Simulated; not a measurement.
SrAs2Ru2:

```
Ru Sr As
1.0
    -2.08740    2.08740    5.70048
     2.08740   -2.08740    5.70048
     2.08740    2.08740   -5.70048
Ru Sr As
2 1 2
Cartesian
  0.0000 2.0874 2.8502
  2.0874 0.0000 2.8502
  0.0000 0.0000 0.0000
  0.0000 0.0000 4.0676
  0.0000 0.0000 7.3334
```

The cell is a database's computed one.

- Program: an electronic-structure code
- Task: relaxation of cell and atoms
- Functional: RPBE
- Dispersion: D3(BJ)
- Potentials or basis: built-in PAW
- Cutoff: 420 eV (not typed: the program's choice for these potentials)
- k mesh: 9 × 9 × 9
- Occupations: fermi-dirac, width 0.05 eV
- Spin: no spin polarisation

At the start: volume 19.87 Å³/atom.

Question: Where does the relaxation end?

Answer: It ends after 8 steps and the volume is 15.72 Å³/atom (-20.9 %); space group I4/mmm (No. 139, to 0.05 Å).

Step by step:
| step | energy change (eV) | largest force (eV/Å) | volume (Å³) |
| --- | --- | --- | --- |
| 1 | 0.0000 | 0.5642 | 99.35 |
| 2 | -1.3657 | 0.7083 | 87.38 |
| 3 | -1.8848 | 0.3335 | 80.88 |
| 4 | -2.0283 | 0.5981 | 77.60 |
| 5 | -2.0494 | 0.0677 | 78.49 |
| 6 | -2.0504 | 0.0149 | 78.56 |
| 7 | -2.0505 | 0.0001 | 78.60 |
| 8 | -2.0448 | 0.0006 | 78.60 |

Final structure:
```cif
data_structure
_symmetry_space_group_name_H-M 'P 1'
_symmetry_Int_Tables_number 1
_cell_length_a 5.6274
_cell_length_b 5.6274
_cell_length_c 5.6274
_cell_angle_alpha 138.107
_cell_angle_beta 138.107
_cell_angle_gamma 60.739
_cell_volume 78.60
loop_
_atom_site_label
_atom_site_type_symbol
_atom_site_fract_x
_atom_site_fract_y
_atom_site_fract_z
_atom_site_occupancy
Ru1 Ru 0.75000 0.25000 0.50000 1
Ru2 Ru 0.25000 0.75000 0.50000 1
Sr1 Sr 0.00000 0.00000 0.00000 1
As1 As 0.37447 0.37447 0.00000 1
As2 As 0.62553 0.62553 0.00000 1
```

Caveat: the volume moved by over 15 %; the plane-wave basis is chosen anew once the cell has moved, so the energies of steps on either side of that aren't comparable; the PAW data sets come from PBE, with cores solved anew for the run's functional, which leaves a small shift of forces and pressure.

The RPBE+D3(BJ) cell relaxation behind this (5 atoms in its input) took 62 s of wall time on 2 threads of Intel Xeon Platinum 8259CL (Skylake/Cascade Lake), with a peak memory of 0.64 GiB. The command was `dft run input.yaml --threads 2 --pin off --max-ram 5632MiB --backend cpu --events-out ev --progress --plain --runs-dir out`. The host was shared with other jobs. The program was a development build.
